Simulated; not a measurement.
# SiH on Ru (001)

This session takes Ru and sets out to find where and how strongly SiH adsorbs.

Program: an electronic-structure code. Level of theory: DFT PBE+D3(BJ), scalar-relativistic, plane waves, PAW. These are calculated values, not measurements.

2 further runs of the same task are left out: 2 set aside as unsound or not needed.

## 1. The structure to begin with

The structure is trigonal, space group P3m1 (No. 156). The conventional cell has a = 2.698 Å, b = 2.698 Å, c = 23.399 Å, α = 90.00°, β = 90.00°, γ = 120.00°. Ru (site symmetry 3m) has 9 Ru at 2.64 to 2.70 Å in its first shell of neighbours. Ru (site symmetry 3m) has 12 Ru at 2.64 to 2.70 Å in its first shell of neighbours. Around Ru (site symmetry 3m) lie 12 Ru at 2.60 to 2.70 Å. Ru (site symmetry 3m) has 9 Ru at 2.60 to 2.70 Å in its first shell of neighbours.

Structure file:

```
Ru
1.0
     5.39519    0.00000    0.00000
    -2.69759    4.67237    0.00000
     0.00000    0.00000   23.39873
Ru
16
Direct
  0.33333 0.16667 0.36327
  0.33333 0.66667 0.36327
  0.83333 0.16667 0.36327
  0.83333 0.66667 0.36327
  0.16667 0.33333 0.45442
  0.16667 0.83333 0.45442
  0.66667 0.33333 0.45442
  0.66667 0.83333 0.45442
  0.33333 0.16667 0.54541
  0.33333 0.66667 0.54541
  0.83333 0.16667 0.54541
  0.83333 0.66667 0.54541
  0.16667 0.33333 0.63415
  0.16667 0.83333 0.63415
  0.66667 0.33333 0.63415
  0.66667 0.83333 0.63415
```

Miller indices refer to the conventional cell of the relaxed bulk, P6_3/mmc (No. 194): a = 2.698 Å, b = 2.698 Å, c = 4.266 Å, α = 90.00°, β = 90.00°, γ = 120.00°.

It is a (001) slab, 6.4 Å thick as cut, with 17 Å of vacuum, in a 2×2 surface cell; its outer planes are Ru (top) and Ru (bottom). An earlier relaxation, lower half held, gave -94058.0042 eV, work function 5.06 eV (top face), 5.09 eV (bottom face).

## 2. SiH put at a top (Ru) site

Contents of input.yaml:

```yaml
crystal:
  lattice:
    - [5.39518955, 0.0, 0.0]
    - [-2.697594775, 4.6723712085, 0.0]
    - [0.0, 0.0, 26.8287269957]
  atoms:
    - { symbol: Ru, position: [0.3333333333, 0.1666666667, 0.316824574] }
    - { symbol: Ru, position: [0.3333333333, 0.6666666667, 0.316824574] }
    - { symbol: Ru, position: [0.8333333333, 0.1666666667, 0.316824574] }
    - { symbol: Ru, position: [0.8333333333, 0.6666666667, 0.316824574] }
    - { symbol: Ru, position: [0.1666666667, 0.3333333333, 0.3963255133] }
    - { symbol: Ru, position: [0.1666666667, 0.8333333333, 0.3963255133] }
    - { symbol: Ru, position: [0.6666666667, 0.3333333333, 0.3963255133] }
    - { symbol: Ru, position: [0.6666666667, 0.8333333333, 0.3963255133] }
    - { symbol: Ru, position: [0.3333333333, 0.1666666667, 0.4756808155] }
    - { symbol: Ru, position: [0.3333333333, 0.6666666667, 0.4756808155] }
    - { symbol: Ru, position: [0.8333333333, 0.1666666667, 0.4756808155] }
    - { symbol: Ru, position: [0.8333333333, 0.6666666667, 0.4756808155] }
    - { symbol: Ru, position: [0.1666666667, 0.3333333333, 0.5530746977] }
    - { symbol: Ru, position: [0.1666666667, 0.8333333333, 0.5530746977] }
    - { symbol: Ru, position: [0.6666666667, 0.3333333333, 0.5530746977] }
    - { symbol: Ru, position: [0.6666666667, 0.8333333333, 0.5530746977] }
    - { symbol: Si, position: [0.1666666667, 0.3333333333, 0.6492402742] }
    - { symbol: H, position: [0.2733278814, 0.3791657837, 0.7025413496] }
basis:
  ecutwfc: 420
kpoints:
  mp_grid: { grid: [6, 6, 1] }
hamiltonian:
  xc: pbe
  dispersion: d3bj
scf:
  occupations: { method: gaussian, width: 0.1 }
output:
  forces: true
  eigenvalues: true
  write_density: true
  write_potential: true
  elf: true
  volumetric_format: npy
relax:
  adjacent_minimum: "off"
  f_tol: 0.03
  max_steps: 70
  constraints: [{ sites: [0, 1, 2, 3, 4, 5, 6, 7] }]
efield:
  axis: 3
  dipole_correction: true
  ramp_width: 0.04
```

Launch:

```sh
dft run input.yaml --threads 4 --pin off --max-ram 10240MiB --backend cpu --events-out ev --progress --plain --runs-dir out
```

What it wrote:

```text
Warning: RAYON_NUM_THREADS=4 ignored (pool sized by the plan → 4); use --threads N
Engine: dft, x86_64-unknown-linux-gnu
Pseudopotentials: kind: paw
Pseudopotential: Ru, paw, valence charge 16, recommended cutoff 420 eV (normal), Ru.paw
Pseudopotential: Si, paw, valence charge 4, recommended cutoff 420 eV (normal), Si.paw
Pseudopotential: H, paw, valence charge 1, recommended cutoff 420 eV (normal), H.paw
Functional definition: PBE
  parameter kappa = 0.804
  parameter beta = 0.06672455060314922
  exchange = pbe_x(kappa = kappa, mu = beta*pi^2/3)
  correlation = pbe_c(beta = beta)
Crystal: 18 atoms, lattice volume = 676.307 Å³
Basis set: ecut = 420 eV, 13103 PW (Γ), exchange–correlation on 80×80×360 points (8 copies of the dense FFT grid, shifted against one another)
Bands: 157, of which v1, the nominal top of the filled ones, is band 131 counted from 1 (130 counted from 0)
Symmetry: 1 space group operations
Space group: P1 (ITA 1), of the structure as read, at distance tolerance 8.8e-5 Å
k-points: 20 of 36 (time reversal used)
Non-local potential: Ru, projectors of the file, l = 0: 3, l = 1: 2, l = 2: 2, l = 3: 1
Non-local potential: Si, projectors of the file, l = 0: 2, l = 1: 2, l = 2: 2
Non-local potential: H, projectors of the file, l = 0: 2, l = 1: 1
PAW form: soft (Blöchl's): semilocal exchange-correlation on the pseudo side does not see the compensation charge
PAW one-centre angular grid: Ru, 590 points (default); XC on 64 Gauss nodes
PAW one-centre angular grid: Si, 110 points (default); XC on 64 Gauss nodes
PAW one-centre angular grid: H, 110 points (default); XC on 64 Gauss nodes
Initial density: superposition of atomic densities (neutral atoms: chi_scale 0, normalization atom), corrected by the library's trained network
Initial wavefunctions: pseudopotential atomic-orbital guess
Functional: x = pbe(κ = 0.804, μ = 0.2195149727645171), c = pbe(β = 0.06672455060314922)
SCF iter   1: F=—  HF=-94709.371500 eV  |F-HF|=—  |Δ(HF+E_count)|=         —  Δρ=1.29e-2  dr2=1.84e1  ethr=1.77e-3  p=0.165 e·Å  D=4.40e-2 V/Å  ΔV_dip=-1.18 eV  dr2_dipole=6.91e0  V_vac-E_F(+/−)=3.66/4.84 eV  ⟨swp⟩=7.7  Hψ=13274  notcnv=0
efield: sawtooth ramp at fractional position 0.9897 (placed from the atoms, in the widest stretch of the axis that holds none; the zero of the levels goes with the place), width 0.0400; the density the first Hamiltonian is built on has a dipole p = 0.165 e·Å; the dipole correction subtracts the counter field D = 4.40e-2 V/Å, which shifts the + side's vacuum level by -1.18 eV against the − side's; the planar-averaged density in the ramp window peaks in size at 7.0e-6 e/Å³
preconditioner: auto → LDOS  [metal: Δε(μ)=0.015 eV  Ē_g=4.391 eV  σ=0.100 eV  W_gap=0.09  n_scr=120 (ndim 8)  ℏωp=16.5 eV  f_vac=0.578  D(μ)=19.89/eV (n_scr^D=120)  β→1.0]
SCF iter   2: F=—  HF=-94709.080066 eV  |F-HF|=—  |Δ(HF+E_count)|=   2.91e-1  Δρ=4.97e-3  dr2=3.33e-1  ethr=1.77e-3  p=0.150 e·Å  D=4.01e-2 V/Å  ΔV_dip=-1.07 eV  dr2_dipole=2.07e-4  V_vac-E_F(+/−)=3.92/4.99 eV  ⟨swp⟩=1.8  Hψ=3692  notcnv=0  defer=107
SCF iter   3: F=—  HF=-94709.067607 eV  |F-HF|=—  |Δ(HF+E_count)|=   1.25e-2  Δρ=2.28e-3  dr2=1.26e-1  ethr=1.28e-4  p=0.156 e·Å  D=4.18e-2 V/Å  ΔV_dip=-1.12 eV  dr2_dipole=2.00e-2  V_vac-E_F(+/−)=3.98/5.10 eV  ⟨swp⟩=2.5  Hψ=5260  notcnv=0  defer=274
SCF iter   4: F=—  HF=-94709.058223 eV  |F-HF|=—  |Δ(HF+E_count)|=   9.38e-3  Δρ=9.10e-4  dr2=1.28e-2  ethr=4.84e-5  p=0.156 e·Å  D=4.16e-2 V/Å  ΔV_dip=-1.12 eV  dr2_dipole=2.27e-3  V_vac-E_F(+/−)=3.97/5.08 eV  ⟨swp⟩=2.1  Hψ=4089  notcnv=0  defer=274
SCF iter   5: F=—  HF=-94709.058664 eV  |F-HF|=—  |Δ(HF+E_count)|=   4.41e-4  Δρ=2.04e-4  dr2=8.04e-4  ethr=4.91e-6  p=0.155 e·Å  D=4.16e-2 V/Å  ΔV_dip=-1.12 eV  dr2_dipole=1.59e-4  V_vac-E_F(+/−)=3.96/5.08 eV  ⟨swp⟩=1.9  Hψ=4028  notcnv=0  defer=63
SCF iter   6: F=—  HF=-94709.058787 eV  |F-HF|=—  |Δ(HF+E_count)|=   1.23e-4  Δρ=5.42e-5  dr2=6.22e-5  ethr=3.08e-7  p=0.156 e·Å  D=4.16e-2 V/Å  ΔV_dip=-1.12 eV  dr2_dipole=2.11e-5  V_vac-E_F(+/−)=3.96/5.08 eV  ⟨swp⟩=2.0  Hψ=4400  notcnv=0  defer=63
SCF iter   7: F=-94709.058806 eV  HF=-94709.058805 eV  |F-HF|=1.03e-6  |Δ(HF+E_count)|=   1.85e-5  Δρ=2.28e-5  dr2=6.46e-6  ethr=8.62e-9  p=0.156 e·Å  D=4.16e-2 V/Å  ΔV_dip=-1.12 eV  dr2_dipole=1.45e-7  V_vac-E_F(+/−)=3.96/5.08 eV  ⟨swp⟩=22.5  Hψ=36111  notcnv=0
SCF 1 converged in 7 iterations: F = -94709.058806 eV  dr2 = 6.46e-6
  Residual-converged pass: ⟨swp⟩=1.2  Hψ=3224  notcnv=0  max |occ|·‖R‖ = 7.0e-9 eV (tolerance 1.0e-8 eV)  dr2=6.46e-6  dr2_onsite=1.17e-7  max |Δocc| = 3.4e-11
relax step   1: F+E_penalty+E_count = -94709.05880642 eV  Δ(F+E_penalty+E_count) = +0.000e0 eV  max|allowed force component| = 3.282e0 eV/Å  Δτ_max = 0.0000 Å  (7 SCF iters, dr2 threshold 2.25e-5 eV, accepted)
[... from here on, the SCF cycles and remarks between the steps are left out ...]
relax step   2: F+E_penalty+E_count = -94709.76367188 eV  Δ(F+E_penalty+E_count) = -7.049e-1 eV  max|allowed force component| = 1.648e0 eV/Å  Δτ_max = 0.1946 Å  (5 SCF iters, dr2 threshold 1.00e-4 eV, accepted)
relax step   3: F+E_penalty+E_count = -94709.99840307 eV  Δ(F+E_penalty+E_count) = -2.347e-1 eV  max|allowed force component| = 1.311e0 eV/Å  Δτ_max = 0.1947 Å  (5 SCF iters, dr2 threshold 1.00e-4 eV, accepted)
relax step   4: F+E_penalty+E_count = -94710.16632117 eV  Δ(F+E_penalty+E_count) = -1.679e-1 eV  max|allowed force component| = 5.027e-1 eV/Å  Δτ_max = 0.1927 Å  (5 SCF iters, dr2 threshold 1.00e-4 eV, accepted)
relax step   5: F+E_penalty+E_count = -94710.34346314 eV  Δ(F+E_penalty+E_count) = -1.771e-1 eV  max|allowed force component| = 8.459e-1 eV/Å  Δτ_max = 0.1948 Å  (5 SCF iters, dr2 threshold 3.72e-5 eV, accepted)
relax step   6: F+E_penalty+E_count = -94710.58622533 eV  Δ(F+E_penalty+E_count) = -2.428e-1 eV  max|allowed force component| = 9.267e-1 eV/Å  Δτ_max = 0.1950 Å  (5 SCF iters, dr2 threshold 1.00e-4 eV, accepted)
relax step   7: F+E_penalty+E_count = -94710.81770276 eV  Δ(F+E_penalty+E_count) = -2.315e-1 eV  max|allowed force component| = 9.193e-1 eV/Å  Δτ_max = 0.1949 Å  (5 SCF iters, dr2 threshold 1.00e-4 eV, accepted)
relax step   8: F+E_penalty+E_count = -94711.05614769 eV  Δ(F+E_penalty+E_count) = -2.384e-1 eV  max|allowed force component| = 6.450e-1 eV/Å  Δτ_max = 0.1955 Å  (6 SCF iters, dr2 threshold 1.00e-4 eV, accepted)
relax step   9: F+E_penalty+E_count = -94711.22618486 eV  Δ(F+E_penalty+E_count) = -1.700e-1 eV  max|allowed force component| = 2.711e-1 eV/Å  Δτ_max = 0.1947 Å  (5 SCF iters, dr2 threshold 1.00e-4 eV, accepted)
relax step  10: F+E_penalty+E_count = -94711.33338429 eV  Δ(F+E_penalty+E_count) = -1.072e-1 eV  max|allowed force component| = 2.076e-1 eV/Å  Δτ_max = 0.1924 Å  (6 SCF iters, dr2 threshold 1.30e-5 eV, accepted)
relax step  11: F+E_penalty+E_count = -94711.39338603 eV  Δ(F+E_penalty+E_count) = -6.000e-2 eV  max|allowed force component| = 1.446e-1 eV/Å  Δτ_max = 0.1945 Å  (6 SCF iters, dr2 threshold 7.61e-6 eV, accepted)
relax step  12: F+E_penalty+E_count = -94711.42697930 eV  Δ(F+E_penalty+E_count) = -3.359e-2 eV  max|allowed force component| = 7.788e-2 eV/Å  Δτ_max = 0.2000 Å  (6 SCF iters, dr2 threshold 1.01e-5 eV, accepted)
relax step  13: F+E_penalty+E_count = -94711.43887844 eV  Δ(F+E_penalty+E_count) = -1.190e-2 eV  max|allowed force component| = 1.858e-2 eV/Å  Δτ_max = 0.2000 Å  (6 SCF iters, dr2 threshold 1.76e-6 eV, accepted)
relax step  14: F+E_penalty+E_count = -94711.43887896 eV  Δ(F+E_penalty+E_count) = -5.158e-7 eV  max|allowed force component| = 1.845e-2 eV/Å  Δτ_max = 0.0000 Å  (4 SCF iters, accepted)
WARN: The output density's exchange-correlation potential varies sharply where the density is thin. Do not read a vacuum level from v_tot or v_xc, or from such a field of the output density. On a cell that repeats whose density bears no net charge and no dipole along the vacuum's axis use v_es (v_loc + v_h of the components); under efield.dipole_correction with no amplitude use v_es + v_field, which holds any external_charges[].barrier, or the levels of the report's work_function block, which leave it out; under a non-zero efield.amplitude the vacuum is tilted and has no level; on a cell that repeats and bears such a dipole with no correction it is tilted too, and efield.dipole_correction with no amplitude gives each side of its ramp a level where efield: is served; in a cell that repeats whose density bears a net charge (total_charge, or a fill off its count) it is curved and has none; of a slab under crystal.periodic whose density bears no net charge use v_es, which has a level on each side, short of where the two are joined; of another it falls or rises all the way out and has none; of a slab beside external_charges read slab_vacuum_level instead, which it has where they leave it neutral. The grid or the basis barely resolves most such structure, and the values can differ between equally converged runs; as a rule a tighter scf.convergence.dr2_threshold does not remove it. Where the density itself ripples (under the LDA too) a higher basis.ecutwfc lessens it. The files hold the spikes' plane waves up to the density's cutoff. Files: v_tot_of_output_density and the like, and their columns of v_z.tsv (output.write_potential); v_xc_of_output_density and the like, and their columns of v_comp_z.tsv (output.write_potential_components). Measured: with its Gaussian average of σ = 0.25 Å subtracted twice, the exchange-correlation potential is over 0.1 eV at 18 of the grid points where the equally averaged density (valence and model cores) is under 1e-3 e/Å³, and 0.117 eV at the most among them, at an averaged density of 4.0e-4 e/Å³. The input density's (outcome.potential() and, of a run that writes arrays, v_tot and v_xc) is over 0.1 eV, so measured, at 24 points of its own thin density, 0.128 eV at the most. See output.write_potential in the manual, Limitations
SCF converged after 4 iterations
Free energy (F): -94711.438879 eV
Harris-Foulkes:  -94711.438879 eV  (|F-HF|=4.06e-8)
Internal energy: -94711.361805 eV  (E = F + TS)
E sigma→0 (E₀):  -94711.400342 eV
Entropy (-TS):   -0.077074 eV (-4.282 meV/atom)
Fermi energy:    4.626880 eV
Dipole field:    D = 0.017796 V/Å  (p = 0.066512 e·Å, saw-weighted, corrected)
Work function:   Φ+ = 4.6597 eV   Φ− = 5.1371 eV
Levels:          The Fermi level and band energies are counted from a zero that moves with the ramp; work functions are not
--- Per-component energies (eV) ---
  E_band       = -5653.975553
  E_kinetic    = 8274.265117
  E_local      = -525633.528956  (includes V_loc(G=0)·N_el)
  E_nonlocal   = 5521.896286
  E_hartree    = 256801.146998
  E_xc         = -3104.834912
  E_vxc        = -3874.562006  (∫ρ·V_xc dr)
  E_paw        = -55886.937781  (= ΣΔE_a)
  E_vpaw       = -3553.109132  (= ΣTr[D̂ρ^β])
  E_aug_tail   = -0.004312  (compensation charges beyond the density's cutoff)
  E_efield     = 0.000592  (sawtooth field / dipole correction)
  E_vefield    = 8.763591  (∫n·V_field dr)
  E_ewald      = 219324.515341
  E_disp       = -7.880177  (pairwise vdW)
  E_smearing   = -0.077074  (= −TS)
  E_closure    = -0.000000  (closes the sum)
  Σ components = -94711.438879   (vs F -94711.438879, Δ=0.00e0)
--- Forces (eV/Å), atoms counted from 1 ---
  atom   1  Ru    -0.00070387    -0.07107160     0.46507979
  atom   2  Ru    -0.06173996     0.03514862     0.46539166
  atom   3  Ru    -0.00052350    -0.00082393     0.36794672
  atom   4  Ru     0.06184144     0.03600863     0.46541185
  atom   5  Ru     0.13190699     0.07755990    -0.46837902
  atom   6  Ru    -0.00052902    -0.00209289    -0.36567518
  atom   7  Ru    -0.11803388     0.07745569    -0.46432742
  atom   8  Ru     0.00682792    -0.14150569    -0.46635137
  atom   9  Ru    -0.00151650     0.00843918     0.00832924
  atom  10  Ru     0.00179170    -0.00406591     0.00212117
  atom  11  Ru    -0.01844648    -0.01256381     0.01006557
  atom  12  Ru     0.01386832     0.00685989    -0.01125294
  atom  13  Ru     0.00579048    -0.00167738    -0.00304910
  atom  14  Ru    -0.01258870    -0.00803776    -0.00591281
  atom  15  Ru    -0.00745833    -0.00975399     0.00010362
  atom  16  Ru    -0.00724460     0.00150472     0.00350885
  atom  17  Si    -0.00272323     0.00238585    -0.00057173
  atom  18  H      0.00941725     0.00618410    -0.00244240
  max |Σ_I F_I| component: 6.40e-5 eV/Å
--- Band table (eV; the first three rows and the last of 20) ---
  k-point 0: bands = ["-68.6265", "-68.5154", "-68.4879", "-68.4878", "-68.4617", "-68.4396", "-68.4394", "-68.3204", "-68.1481", "-68.0631", "-68.0597", "-68.0264", "-68.0262", "-67.9599", "-67.9598", "-67.9560", "-39.0381", "-39.0106", "-39.0105", "-38.9957", "-38.9641", "-38.9398", "-38.9397", "-38.6294", "-38.6167", "-38.6166", "-38.5760", "-38.5684", "-38.5682", "-38.5057", "-38.3949", "-38.3890", "-38.3888", "-38.3201", "-38.3198", "-38.3095", "-38.2501", "-38.2380", "-38.2378", "-38.1973", "-38.1969", "-38.1613", "-38.1612", "-38.1592", "-38.0557", "-38.0554", "-38.0476", "-37.9807", "-37.9710", "-37.9707", "-37.9183", "-37.9182", "-37.9102", "-37.8801", "-37.8792", "-37.8702", "-37.8571", "-37.7985", "-37.7956", "-37.7954", "-37.7178", "-37.7174", "-37.6233", "-37.6232", "-3.9675", "-2.8206", "-1.7122", "-1.5603", "-1.5591", "-1.5529", "-1.4342", "-1.4323", "-1.4237", "-1.3920", "-1.3077", "-1.3065", "-1.2792", "-1.0360", "-0.7289", "-0.5028", "-0.5021", "-0.1722", "-0.0259", "-0.0257", "0.0652", "0.0657", "0.0860", "0.6405", "0.6432", "0.6600", "1.3876", "1.7412", "1.7420", "1.7978", "1.7989", "1.8960", "1.8975", "1.9053", "1.9321", "1.9327", "1.9542", "2.0410", "2.3937", "2.3969", "2.4053", "2.6475", "2.6484", "2.8506", "2.8530", "3.0664", "3.1665", "3.2226", "3.2267", "3.4318", "3.4491", "3.4499", "3.7538", "3.7546", "3.8772", "4.1950", "4.1972", "4.7084", "4.7234", "4.7238", "4.7605", "4.7842", "4.7876", "5.2899", "5.2906", "5.4505", "5.5863", "5.5900", "5.7316", "5.7888", "5.7893", "5.9761", "5.9786", "5.9790", "6.0534", "6.0695", "6.0702", "6.2624", "6.2822", "6.2841", "6.5038", "6.5046", "6.6258", "6.6301", "6.6389", "6.6459", "6.7111", "6.7115", "6.7119", "7.4458", "7.4485", "7.8456", "8.2212"]
[... 3 lines left out ...]
--- Relaxed structure (14 steps of the walk, 14 accepted, 0 SCFs on fresh bases) ---
  F+E_penalty+E_count = -94711.43887896 eV   max|allowed force component| = 1.845e-2 eV/Å
  atoms:
    - { symbol: Ru, position: [0.3333333332999999, 0.16666666669999997, 0.31682457399999997] }
    - { symbol: Ru, position: [0.3333333332999999, 0.6666666666999999, 0.31682457399999997] }
    - { symbol: Ru, position: [0.8333333332999999, 0.16666666669999997, 0.31682457399999997] }
    - { symbol: Ru, position: [0.8333333332999999, 0.6666666666999999, 0.31682457399999997] }
    - { symbol: Ru, position: [0.16666666669999997, 0.3333333332999999, 0.3963255133] }
    - { symbol: Ru, position: [0.16666666669999994, 0.8333333332999999, 0.3963255133] }
    - { symbol: Ru, position: [0.6666666666999999, 0.3333333332999999, 0.3963255133] }
    - { symbol: Ru, position: [0.6666666666999999, 0.8333333332999999, 0.3963255133] }
    - { symbol: Ru, position: [0.3336484740699756, 0.16681918828941786, 0.4758780906244274] }
    - { symbol: Ru, position: [0.3337044903074685, 0.666806821923315, 0.47589487043892353] }
    - { symbol: Ru, position: [0.8337513380168994, 0.1668629778097715, 0.47287975534615345] }
    - { symbol: Ru, position: [0.8332082512683386, 0.6666213852250623, 0.475938545923703] }
    - { symbol: Ru, position: [0.15927092296685535, 0.3297578870163701, 0.5541270826138087] }
    - { symbol: Ru, position: [0.16761619268004166, 0.8338744318278235, 0.5542768560875904] }
    - { symbol: Ru, position: [0.6711698532934266, 0.3301976676739498, 0.5541896440208441] }
    - { symbol: Ru, position: [0.6708951761997599, 0.8407026169214531, 0.5542054234189611] }
    - { symbol: Si, position: [0.4990910170011339, 0.4990518745708159, 0.6197329897258789] }
    - { symbol: H, position: [0.49549559522191855, 0.4970757474031797, 0.6756408852484932] }
```

Run time: 8.6 min. Hardware: 4 threads of Intel Xeon 6975P-C (Granite Rapids), shared host; peak memory 3.1 GiB.

Step by step:

| step | E - E(step 1) (eV/cell) | largest force component (eV/Å) |
| --- | --- | --- |
| 1 | 0.0000 | 3.2820 |
| 2 | -0.7049 | 1.6476 |
| 3 | -0.9396 | 1.3108 |
| 4 | -1.1075 | 0.5027 |
| 5 | -1.2847 | 0.8459 |
| 6 | -1.5274 | 0.9267 |
| 7 | -1.7589 | 0.9193 |
| 8 | -1.9973 | 0.6450 |
| 9 | -2.1674 | 0.2711 |
| 10 | -2.2746 | 0.2076 |
| 11 | -2.3346 | 0.1446 |
| 12 | -2.3682 | 0.0779 |
| 13 | -2.3801 | 0.0186 |
| 14 | -2.3801 | 0.0184 |

Step 1 is the start.

The cell repeats along c, and a dipole correction in the vacuum removes the field between the copies.

Atoms 1, 2, 3, 4, 5, 6, 7, 8 (counted from 1; the input counts from 0) are held at their places.

From the log: work function 4.66 eV (top face), 5.14 eV (bottom face); dipole along +c 0.067 e·Å per cell.

The maps below are laid out on this run's own conventional cell (a, b, c = 9.345, 5.395, 26.829 Å).

Density in a lattice plane of the grid's cell (edges 9.34 and 26.83 Å, at 0.249 of the third edge), which holds Ru and Si and H.

Ten even steps from '0' (0.00 e/Å³) to '9' (7.67 e/Å³):
```
00000000
00000000
00000000
00000000
00000000
16001600
01000100
20092009
13000200
02000300
30092009
00000000
00000010
00000000
00000000
00000000
00000000
00000000
00000000
00000000
```
Columns run along the first of these edges and rows up along the second, over one cell in 8 and 20 even steps from the bottom left corner. Atoms in the plane (fractional): Ru at (0.08, 0.68), Ru at (0.58, 0.68), Ru at (0.92, 0.60), Ru at (0.42, 0.60), Ru at (0.08, 0.53), Ru at (0.58, 0.52), Ru at (0.92, 0.45), Ru at (0.42, 0.45), Si at (0.75, 0.38), H at (0.75, 0.32).

ELF in the same plane.

Values, 12 rows by 6 columns:
```
0.00 0.00 0.00 0.00 0.00 0.00
0.00 0.00 0.00 0.00 0.00 0.00
0.12 0.12 0.19 0.12 0.13 0.19
0.36 0.35 0.28 0.36 0.35 0.28
0.32 0.31 0.29 0.32 0.30 0.28
0.26 0.21 0.30 0.27 0.24 0.30
0.22 0.32 0.23 0.21 0.49 0.36
0.01 0.01 0.00 0.01 0.92 0.93
0.00 0.00 0.00 0.00 0.20 0.22
0.00 0.00 0.00 0.00 0.00 0.00
0.00 0.00 0.00 0.00 0.00 0.00
0.00 0.00 0.00 0.00 0.00 0.00
```
Columns run along the first of these edges and rows up along the second, over one cell in 6 and 12 even steps from the bottom left corner. Atoms in the plane (fractional): Ru at (0.08, 0.68), Ru at (0.58, 0.68), Ru at (0.92, 0.60), Ru at (0.42, 0.60), Ru at (0.08, 0.53), Ru at (0.58, 0.52), Ru at (0.92, 0.45), Ru at (0.42, 0.45), Si at (0.75, 0.38), H at (0.75, 0.32).

Both are smooth fields of the valence electrons: close to the nuclei they are not physical.

The highest ELF values outside the cores: 1.00 at H; 0.83 beside Si, off the lines to its neighbours, 0.9 Å from Si.

(Continued in part 2 of 2.)
